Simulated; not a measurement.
# TiRu: stress in a strained cell, part 2 of 2

Aim: deform TiRu (zz strain of +1 %) and compute stress, forces and field gradients with LAPW, PAW and all-electron datasets made for the crystal.

DFT PBEsol; a database cell (COD). «Crystal datasets» are all-electron PAW datasets made for this crystal. Earlier steps stand in the parts before.

## (5) Datasets made for this crystal

Input file input.yaml:

```yaml
crystal:
  lattice:
    - [3.067, 0.0, 0.0]
    - [0.0, 3.067, 0.0]
    - [0.0, 0.0, 3.09767]
  atoms:
    - { symbol: Ti, position: [0.5, 0.5, 0.5] }
    - { symbol: Ru, position: [0.0, 0.0, 0.0] }
kpoints:
  mp_grid: { grid: [12, 12, 12] }
scf:
  occupations: { method: fermi_dirac, width: 0.05 }
hamiltonian:
  xc: pbesol
  pseudopotentials: { kind: all_electron, datasets: crystal }
output:
  forces: true
  stress: true
  eigenvalues: true
  efg: { contact_densities: true }
```

Command:

```bash
dft run input.yaml --threads 1 --pin off --max-ram 3072MiB --backend cpu --events-out ev --progress --plain --runs-dir out
```

The program printed:

```text
hamiltonian.pseudopotentials.datasets: crystal makes datasets for this crystal and solves the spheres of its atoms anew in each pass: cutoff 300.0 eV, the density's 1200.0 eV; for an error of 0.50 meV an atom under PBE, 1.0 meV for the cell; an energy difference from a run of another recipe may be off by several times the error for the cell, under r2SCAN by more, where some 0.1 meV an atom stays at smaller errors; Ti in spheres of 1.302 Å, 4 of its electrons in bands, 8 on its site; Ru in spheres of 1.355 Å, 8 of its electrons in bands, 8 on its site; only band paths and densities of states list, in semicore columns, the levels of the semicore shells that are solved separately: 3s of Ti, 3p of Ti, 4s of Ru, 4p of Ru
band count auto-derived: 13 (N_el = 12.0; filled up to band 6; 10 by the electrons, moments and atoms)
Ru: output.efg is read without spin–orbit coupling, which moves field gradients at and beside such atoms by some per cent and up to a factor of two; PAW files take it under magnetization.noncollinear and magnetization.spin_orbit
Engine: dft
Pseudopotentials: kind: all_electron
Pseudopotential: Ti, paw, valence charge 12, recommended cutoff 300 eV (normal), Koelling and Harmon's equation, gaussian nucleus
Pseudopotential: Ru, paw, valence charge 16, recommended cutoff 300 eV (normal), Koelling and Harmon's equation, gaussian nucleus
Functional definition: PBEsol
  exchange = pbesol_x
  correlation = pbesol_c
Crystal: 2 atoms, lattice volume = 29.138 Å³
Basis set: ecut = 300 eV, 341 PW (Γ), exchange–correlation on 36×36×36 points (8 copies of the dense FFT grid, shifted against one another)
Bands: 13, of which v1, the nominal top of the filled ones, is band 6 counted from 1 (5 counted from 0)
Symmetry: 16 space group operations
Space group: P4/mmm (ITA 123), of the structure as read, at distance tolerance 3.1e-5 Å
k-points: 196 of 1728
Non-local potential: Ti, projectors of the file, l = 0: 1, l = 1: 1, l = 2: 2
Non-local potential: Ru, projectors of the file, l = 0: 1, l = 1: 1, l = 2: 2
PAW form: soft (Blöchl's): semilocal exchange-correlation on the pseudo side does not see the compensation charge
PAW one-centre angular grid: Ti, 590 points (default); XC on its mesh's 1933 points in the sphere
PAW one-centre angular grid: Ru, 590 points (default); XC on its mesh's 1875 points in the sphere
Initial density: superposition of atomic densities (neutral atoms: chi_scale 0, normalization atom)
Initial wavefunctions: pseudopotential atomic-orbital guess
Functional: x = pbesol(κ = 0.804, μ = 0.12345679012345678), c = pbesol(β = 0.046)
iter 1 solved again at ethr=7.33e-2 eV; its pass at ethr=1.00e-1 eV (dr2=8.80e0 eV) is discarded
SCF iter   1: F=—  HF=-146443.700525 eV  |F-HF|=—  |Δ(HF+E_count)|=         —  Δρ=1.60e-1  dr2=8.83e0  ethr=7.33e-2  ⟨swp⟩=2.1  Hψ=15676  notcnv=0
preconditioner: auto → none  [metal: Δε(μ)=0.051 eV  Ē_g=6.755 eV  σ=0.050 eV  W_gap=0.24  n_scr=6 (ndim 8)  ℏωp=23.8 eV  f_vac=0.000  D(μ)=0.39/eV (n_scr^D=0)  sad-step TF]
SCF iter   2: F=—  HF=-146442.440892 eV  |F-HF|=—  |Δ(HF+E_count)|=    1.26e0  Δρ=6.69e-2  dr2=1.59e0  ethr=7.33e-2  ⟨swp⟩=2.7  Hψ=5235  notcnv=0  defer=1
SCF iter   3: F=—  HF=-146442.486591 eV  |F-HF|=—  |Δ(HF+E_count)|=   4.57e-2  Δρ=9.96e-2  dr2=4.81e0  ethr=1.32e-2  ⟨swp⟩=3.2  Hψ=6658  notcnv=0  defer=3  recentre
SCF iter   4: F=—  HF=-146442.128415 eV  |F-HF|=—  |Δ(HF+E_count)|=   3.58e-1  Δρ=4.47e-2  dr2=9.01e-1  ethr=1.32e-2  ⟨swp⟩=3.1  Hψ=5596  notcnv=0  defer=2
iter 5 solved again at ethr=2.28e-4 eV; its pass at ethr=7.51e-3 eV (dr2=2.74e-2 eV) is discarded
SCF iter   5: F=—  HF=-146442.088626 eV  |F-HF|=—  |Δ(HF+E_count)|=   3.98e-2  Δρ=8.21e-3  dr2=2.85e-2  ethr=2.28e-4  ⟨swp⟩=2.7  Hψ=12445  notcnv=0  defer=18
SCF iter   6: F=—  HF=-146442.085176 eV  |F-HF|=—  |Δ(HF+E_count)|=   3.45e-3  Δρ=4.66e-3  dr2=9.31e-3  ethr=2.28e-4  ⟨swp⟩=2.1  Hψ=5106  notcnv=0  defer=5
SCF iter   7: F=—  HF=-146442.085478 eV  |F-HF|=—  |Δ(HF+E_count)|=   3.02e-4  Δρ=2.36e-3  dr2=2.42e-3  ethr=7.76e-5  ⟨swp⟩=2.0  Hψ=3842  notcnv=0  defer=4
SCF iter   8: F=—  HF=-146442.085311 eV  |F-HF|=—  |Δ(HF+E_count)|=   1.67e-4  Δρ=1.08e-3  dr2=5.21e-4  ethr=2.02e-5  ⟨swp⟩=2.0  Hψ=6272  notcnv=0  defer=4
SCF iter   9: F=—  HF=-146442.085267 eV  |F-HF|=—  |Δ(HF+E_count)|=   4.42e-5  Δρ=2.35e-4  dr2=2.41e-5  ethr=4.34e-6  ⟨swp⟩=2.0  Hψ=3773  notcnv=0  defer=3
SCF iter  10: F=-146442.085267 eV  HF=-146442.085267 eV  |F-HF|=1.69e-8  |Δ(HF+E_count)|=   1.26e-7  Δρ=9.55e-6  dr2=2.25e-8  ethr=2.01e-7  ⟨swp⟩=2.0  Hψ=3768  notcnv=0  defer=2
99 of the run's printed levels, from 13.16 eV on, may lie off, as they stand: their residual norms reach 0.0017 eV (residual_norms_ev in the JSON report holds each one's)
SCF 1 converged in 10 iterations: F = -146442.085269 eV  dr2 = 2.25e-8
  Residual-converged pass: ⟨swp⟩=5.0  Hψ=6635  notcnv=0  max |occ|·‖R‖ = 5.2e-6 eV (tolerance 5.3e-6 eV)  dr2=1.87e-8  dr2_onsite=1.63e-8  max |Δocc| = 4.1e-8
SCF converged after 10 iterations
Free energy (F): -146442.085269 eV
Harris-Foulkes:  -146442.085269 eV  (|F-HF|=1.69e-8)
Internal energy: -146442.081325 eV  (E = F + TS)
E sigma→0 (E₀):  -146442.083297 eV
Entropy (-TS):   -0.003944 eV (-1.972 meV/atom)
Past the cutoff: the bands carry plane waves up to 1.75 times it, of which those up to 1.5 times it add -0.000281 eV an atom, each by itself; the spheres take 0.000138 eV an atom off the energy for waves past 1.75 times it
By the cutoff:   a pressure is off by up to 0.007 GPa (1.2 times the spheres' own share and the shells' term, over an atom's volume, and 0.004 GPa: a bound that held against runs at twice the plane waves)
Past the cutoffs: a stress includes 0.0076 GPa for waves and charges beyond them, in addition to the slope of what the spheres take
In the spheres:  the bands' charges fall short by 7.2e-7 e at most (sound up to 1e-3), those of shells solved beside the bands by 1.8e-6 e (sound up to 5e-4)
Fermi energy:    20.239915 eV
--- Per-component energies (eV) ---
  The terms above E_closure are by the made datasets' own strengths, without shells solved beside the bands.
--- Forces (eV/Å), atoms counted from 1 ---
  atom   1  Ti     0.00000000     0.00000000     0.00000000
  atom   2  Ru    -0.00000000     0.00000000     0.00000000
  max |Σ_I F_I| component: 5.52e-30 eV/Å
--- Stress (GPa, compression-positive) ---
       -5.706412       0.000000       0.000000
        0.000000      -5.706412       0.000000
        0.000000       0.000000      -8.665018
  P = ⅓ Tr σ = -6.6926 GPa (-66.926 kbar)
  It holds what live shells' own plane waves past their cutoff add
--- PAW observables at the nuclei: V_zz in 10²¹ V/m², potentials from the cell's mean, atoms counted from 1 ---
  atom   1  Ti V_zz =    +0.013336   η = 0.0000   by run symmetry: allowed
            electrostatic potential = -2535.833077 V   contact ρ = 56693.280580 e/Å³
  atom   2  Ru V_zz =    +1.160297   η = 0.0000   by run symmetry: allowed
            electrostatic potential = -6798.452475 V   contact ρ = 718410.194889 e/Å³
--- Band table (eV; the first three rows and the last of 196) ---
  k-point 0: bands = ["13.0201", "15.3194", "15.3426", "18.7283", "18.7283", "18.8162", "21.6749", "21.7754", "23.4323", "23.4516", "23.4516"]
  k-point 1: bands = ["13.1614", "15.4095", "15.4211", "18.7094", "18.7094", "18.8616", "21.5461", "21.8164", "23.2047", "23.2047", "23.3600"]
  k-point 2: bands = ["13.5694", "15.6058", "15.7066", "18.6617", "18.6617", "18.9931", "21.1838", "21.9262", "22.6284", "22.6284", "23.1558"]
  k-point 195: bands = ["16.7838", "16.8208", "16.8208", "18.7607", "18.8166", "18.8166", "20.7407", "20.8148", "23.0864", "23.1325", "29.7505"]
```

Run time: 20 s. Hardware: 1 thread of Arm Neoverse V2, shared host; peak memory 0.64 GiB.

In short: pressure -6.69 GPa; Vzz Ti1 0.01 (η = 0.00), Ru2 1.16 (η = 0.00) (10²¹ V/m²).

## (6) Side by side

Stress (GPa, compression positive):

| method | xx | yy | zz | yz | xz | xy |
| --- | --- | --- | --- | --- | --- | --- |
| LAPW | -5.71 | -5.71 | -8.67 | 0.00 | 0.00 | 0.00 |
| PAW | -5.68 | -5.68 | -8.63 | 0.00 | 0.00 | 0.00 |
| crystal datasets | -5.71 | -5.71 | -8.67 | 0.00 | 0.00 | 0.00 |

| method | pressure (GPa) | Vzz Ti1 (10²¹ V/m²) | Vzz Ru2 (10²¹ V/m²) | SCF cycles, all passes |
| --- | --- | --- | --- | --- |
| LAPW | -6.70 | – | – | 10 |
| PAW | -6.66 | 0.01 | 1.12 | 6 |
| crystal datasets | -6.69 | 0.01 | 1.16 | 10 |

## (7) Summary of results

What follows sums up all 2 parts.

| quantity | value |
| --- | --- |
| pressure | LAPW -6.70, PAW -6.66, crystal datasets -6.69 GPa |
| largest shear or deviatoric stress (LAPW) | 1.97 GPa |

**Reading.** The largest part of the stress beyond the pressure is 1.97 GPa in size, in the zz component; the atoms are carried along and not relaxed. No run of the undeformed cell stands beside it, so the pressure holds what the given cell had before the change. PAW: stress within 0.03 GPa of LAPW. Crystal datasets: stress within 0.01 GPa of LAPW.
